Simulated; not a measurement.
# C2H6FNSi: a spread of methods and bases, part 2 of 2

Gaussian basis; the settings change from run to run. The steps go on from the part before.

**7. RPBE/def2-TZVP**

Options: a point charge of 2.00 e beside it.

The input, in.yaml:

```yaml
crystal:
  periodic: [false, false, false]
  atoms:
    - {symbol: C, position_ang: [-0.641466, 0.674471, 1.040116]}
    - {symbol: N, position_ang: [0.015966, 0.299275, -0.191991]}
    - {symbol: C, position_ang: [0.399363, -1.092821, -0.247498]}
    - {symbol: Si, position_ang: [0.251151, 1.499197, -1.386869]}
    - {symbol: F, position_ang: [0.997924, 0.618108, -2.530831]}
    - {symbol: H, position_ang: [-0.904583, 1.736107, 1.017972]}
    - {symbol: H, position_ang: [0.009798, 0.502679, 1.905090]}
    - {symbol: H, position_ang: [-1.561984, 0.098166, 1.189645]}
    - {symbol: H, position_ang: [1.089231, -1.339170, 0.568477]}
    - {symbol: H, position_ang: [0.888640, -1.310473, -1.195632]}
    - {symbol: H, position_ang: [-0.478439, -1.742438, -0.147975]}
basis:
  gaussian: {orbitals: def2-TZVP, point_charges: [{charge: 2.00, position_ang: [5.845, 0.807, 0.496]}]}
hamiltonian: {xc: {name: RPBE}}
output: {forces: true}
```

The run is started by

```sh
> dft run in.yaml --threads 4 --pin off --events-out ev --progress --plain --max-ram 10444MiB
```

Output, shortened:

```text
Functional definition: RPBE
  name "RPBE"
  cite "Hammer, Hansen & Nørskov, Phys. Rev. B 59, 7413 (1999) doi:10.1103/PhysRevB.59.7413"
  cite "Perdew, Burke & Ernzerhof, Phys. Rev. Lett. 77, 3865 (1996) doi:10.1103/PhysRevLett.77.3865"
[...]
1187 factors; their error is unknown
[...]
mean field -14259.74761499 eV, -524.0360592469 hartree, gradient 2.8e-5 eV, S^2 0.000000; 0 other end points of the search recorded, 0 dependent functions left out
[...]
reference -14259.74765599 eV, -524.0360607537 hartree; 24, 24 occupied and 173, 173 virtual orbitals, 1187 factors
Total energy: -14259.74765599 eV, -524.0360607537 hartree
Atom 0 at    -0.641466     0.674471     1.040116 Å, force    -0.334259     0.162862     0.359991 eV/Å
Atom 1 at     0.015966     0.299275    -0.191991 Å, force     0.275391    -0.104312     0.083348 eV/Å
Atom 2 at     0.399363    -1.092821    -0.247498 Å, force    -0.085522    -0.336710    -0.174416 eV/Å
Atom 3 at     0.251151     1.499197    -1.386869 Å, force    -0.375372     1.155478     0.036187 eV/Å
Atom 4 at     0.997924     0.618108    -2.530831 Å, force     0.611212    -0.489538    -0.709950 eV/Å
Atom 5 at    -0.904583     1.736107     1.017972 Å, force    -0.096925     0.242636     0.019166 eV/Å
Atom 6 at     0.009798     0.502679     1.905090 Å, force     0.138291    -0.067728     0.289417 eV/Å
Atom 7 at    -1.561984     0.098166     1.189645 Å, force    -0.189316    -0.088960     0.069205 eV/Å
Atom 8 at     1.089231    -1.339170     0.568477 Å, force     0.176737    -0.154444     0.351366 eV/Å
Atom 9 at     0.888640    -1.310473    -1.195632 Å, force     0.066623    -0.127452    -0.280147 eV/Å
Atom 10 at    -0.478439    -1.742438    -0.147975 Å, force    -0.100253    -0.213776     0.036021 eV/Å
Dipole moment:    -0.538744    -0.270081     0.396731 e Å
```

Run time: 0.7 s. Hardware: 4 threads of AMD EPYC 9R45, shared host.

Largest force 1.215 eV/Å, dipole 3.47 D.

**8. SVWN5/cc-pVTZ**

in.yaml: that of step 7 with these lines changed.

```diff
@@ -15,4 +15,4 @@
 basis:
-  gaussian: {orbitals: def2-TZVP, point_charges: [{charge: 2.00, position_ang: [5.845, 0.807, 0.496]}]}
-hamiltonian: {xc: {name: RPBE}}
+  gaussian: {orbitals: cc-pVTZ}
+hamiltonian: {xc: {name: SVWN5}}
 output: {forces: true}
```

Launched as before.

Output, shortened:

```text
Functional definition: SVWN5
  name "SVWN5"
  cite "Dirac, Proc. Camb. Phil. Soc. 26, 376 (1930) doi:10.1017/S0305004100016108"
  cite "Slater, Phys. Rev. 81, 385 (1951) doi:10.1103/PhysRev.81.385"
  cite "Vosko, Wilk & Nusair, Can. J. Phys. 58, 1200 (1980) doi:10.1139/p80-159"
[...]
1284 factors; their error is unknown
[...]
mean field -14179.65496096 eV, -521.0927084999 hartree, gradient 5.8e-5 eV, S^2 0.000000; 0 other end points of the search recorded, 0 dependent functions left out
[...]
reference -14179.65499710 eV, -521.0927098282 hartree; 24, 24 occupied and 214, 214 virtual orbitals, 1284 factors
Total energy: -14179.65499710 eV, -521.0927098282 hartree
Atom 0 at    -0.641466     0.674471     1.040116 Å, force     0.270676    -0.166620    -0.500037 eV/Å
Atom 1 at     0.015966     0.299275    -0.191991 Å, force    -0.053693    -0.360538     0.322316 eV/Å
Atom 2 at     0.399363    -1.092821    -0.247498 Å, force    -0.169288     0.582929     0.041194 eV/Å
Atom 3 at     0.251151     1.499197    -1.386869 Å, force    -0.144981     0.367038     0.110744 eV/Å
Atom 4 at     0.997924     0.618108    -2.530831 Å, force     0.130262    -0.266805    -0.134641 eV/Å
Atom 5 at    -0.904583     1.736107     1.017972 Å, force    -0.064565     0.314627    -0.036382 eV/Å
Atom 6 at     0.009798     0.502679     1.905090 Å, force     0.182705    -0.062557     0.229493 eV/Å
Atom 7 at    -1.561984     0.098166     1.189645 Å, force    -0.243071    -0.171913     0.035528 eV/Å
Atom 8 at     1.089231    -1.339170     0.568477 Å, force     0.175889    -0.059107     0.230892 eV/Å
Atom 9 at     0.888640    -1.310473    -1.195632 Å, force     0.157397    -0.010425    -0.339587 eV/Å
Atom 10 at    -0.478439    -1.742438    -0.147975 Å, force    -0.241330    -0.166628     0.040479 eV/Å
Dipole moment:    -0.143265    -0.261637     0.462772 e Å
```

Run time: 0.6 s. Hardware: 4 threads of AMD EPYC 9R45, shared host.

Largest force 0.608 eV/Å, dipole 2.64 D.

**9. wB97X/6-31++G****

Set apart from the defaults: charge -1, multiplicity 2.

in.yaml: that of step 8 with these lines changed.

```diff
@@ -15,4 +15,6 @@
 basis:
-  gaussian: {orbitals: cc-pVTZ}
-hamiltonian: {xc: {name: SVWN5}}
+  gaussian: {orbitals: "6-31++G**"}
+total_charge: -1
+magnetization: {spin_polarized: true, initial_magnetization: 1}
+hamiltonian: {xc: {name: wB97X}}
 output: {forces: true}
```

The command is unchanged.

Output, shortened:

```text
Functional definition: wB97X
  name "wB97X"
  cite "Chai & Head-Gordon, J. Chem. Phys. 128, 084106 (2008) doi:10.1063/1.2834918"
  cite "Becke, J. Chem. Phys. 107, 8554 (1997) doi:10.1063/1.475007"
[...]
  # The coefficients of nought are those of the uniform gas.
[...]
      + exact_x_lr(omega)
[...]
      + integral(e_c_pw_opposite_spin*poly(b97_u_opposite, 1, cos1, cos2, cos3, cos4))
1194 factors; integrals over basis functions are off by at most 1.2e-3 eV
339 factors; integrals over basis functions are off by at most 1.3e-5 eV
[...]
mean field -14255.49376142 eV, -523.8797330114 hartree, gradient 4.6e-6 eV, S^2 0.756835; 4 other end points of the search recorded, 0 dependent functions left out
[...]
reference -14255.49374628 eV, -523.8797324552 hartree; 25, 24 occupied and 110, 111 virtual orbitals, 1194 factors
Total energy: -14255.49374628 eV, -523.8797324552 hartree
[...]
Atom 1 at     0.015966     0.299275    -0.191991 Å, force    -0.293423    -1.758271     1.640359 eV/Å
Atom 2 at     0.399363    -1.092821    -0.247498 Å, force    -0.214733     0.705251     0.072418 eV/Å
Atom 3 at     0.251151     1.499197    -1.386869 Å, force    -0.796992     3.213173    -0.063266 eV/Å
Atom 4 at     0.997924     0.618108    -2.530831 Å, force     1.053619    -1.444574    -1.499913 eV/Å
Atom 5 at    -0.904583     1.736107     1.017972 Å, force    -0.010877     0.086530    -0.025558 eV/Å
Atom 6 at     0.009798     0.502679     1.905090 Å, force     0.144911    -0.018046     0.279610 eV/Å
Atom 7 at    -1.561984     0.098166     1.189645 Å, force    -0.275456    -0.125988     0.088221 eV/Å
Atom 8 at     1.089231    -1.339170     0.568477 Å, force     0.227742    -0.167025     0.216408 eV/Å
Atom 9 at     0.888640    -1.310473    -1.195632 Å, force     0.061944     0.009177    -0.141398 eV/Å
Atom 10 at    -0.478439    -1.742438    -0.147975 Å, force    -0.217154    -0.281803     0.013510 eV/Å
Dipole moment:    -0.071877    -1.067174     0.761279 e Å
```

Run time: 5.5 s. Hardware: 4 threads of AMD EPYC 9R45, shared host; peak memory 0.65 GiB.

Largest force 3.311 eV/Å, ⟨S²⟩ 0.757.

**10. r2SCAN/cc-pVTZ**

This run has rVV10 dispersion.

in.yaml: that of step 9 with these lines changed.

```diff
@@ -15,6 +15,3 @@
 basis:
-  gaussian: {orbitals: "6-31++G**"}
-total_charge: -1
-magnetization: {spin_polarized: true, initial_magnetization: 1}
-hamiltonian: {xc: {name: wB97X}}
-output: {forces: true}
+  gaussian: {orbitals: cc-pVTZ}
+hamiltonian: {xc: {name: r2SCAN}, dispersion: rvv10}
```

Launched as before.

Output, shortened:

```text
Functional definition: r2SCAN+rVV10
  name "r2SCAN+rVV10"
  cite "Furness, Kaplan, Ning, Perdew & Sun, J. Phys. Chem. Lett. 11, 8208 (2020) doi:10.1021/acs.jpclett.0c02405"
  cite "Furness, Kaplan, Ning, Perdew & Sun, J. Phys. Chem. Lett. 11, 9248 (2020) doi:10.1021/acs.jpclett.0c03077"
  cite "Vydrov & Van Voorhis, J. Chem. Phys. 133, 244103 (2010) doi:10.1063/1.3521275"
  cite "Sabatini, Gorni & de Gironcoli, Phys. Rev. B 87, 041108(R) (2013) doi:10.1103/PhysRevB.87.041108"
  cite "Ning et al., Phys. Rev. B 106, 075422 (2022) doi:10.1103/PhysRevB.106.075422"
  parent "r2scan"
[...]
1284 factors; their error is unknown
[...]
mean field -14254.44403479 eV, -523.8411562695 hartree, gradient 4.9e-5 eV, S^2 0.000000; 0 other end points of the search recorded, 0 dependent functions left out
reference -14254.44404589 eV, -523.8411566773 hartree; 24, 24 occupied and 214, 214 virtual orbitals, 1284 factors
Total energy: -14254.44404589 eV, -523.8411566773 hartree
```

Wall time 1.4 s (4 threads of AMD EPYC 9R45, shared host).

**11. The runs in one table**

```csv
level,charge,multiplicity,geometry,functions,energy (eV),time
B97M-V/def2-mTZVP,0,1,relaxed,116,-14256.710,1.6 s
B3LYP/aug-cc-pVTZ,0,1,relaxed,372,-14261.361,3.3 s
rPW86-PBE/6-31G,0,1,relaxed,61,-14275.123,0.2 s
PBE-QIDH/6-31G,0,1,relaxed,61,-14236.371,0.75 s
r2SCAN50/STO-3G,0,3,"relaxed, point charge",35,-14073.334,0.75 s
RPBE/def2-TZVP,0,1,"relaxed, point charge",197,-14259.748,0.7 s
SVWN5/cc-pVTZ,0,1,relaxed,238,-14179.655,0.6 s
wB97X/6-31++G**,-1,2,relaxed,135,-14255.494,5.5 s
r2SCAN/cc-pVTZ,0,1,relaxed,238,-14254.444,1.4 s
```

**12. Summary of results**

What follows sums up all 2 parts.

```
                                         quantity                   value
                                             runs                       9
                                         quickest  rPW86-PBE/6-31G, 0.2 s
                                          slowest  wB97X/6-31++G**, 5.5 s
spread of total energies, same state and geometry                 95.5 eV
                  dipole, same state and geometry          2.50 to 3.07 D
```

What this shows: Run time spans a factor of 28, from rPW86-PBE/6-31G to wB97X/6-31++G**. The jobs differ in tasks and options as well as level. The totals spread over 95 eV; they can't be compared across methods or bases. At the PBE0-D4/def2-TZVP geometry and in the same state, runs without warnings or point charges leave forces up to 3.11 eV/Å (PBE-QIDH/6-31G). At that geometry and state the dipole changes by 23 % between the lowest and highest value.
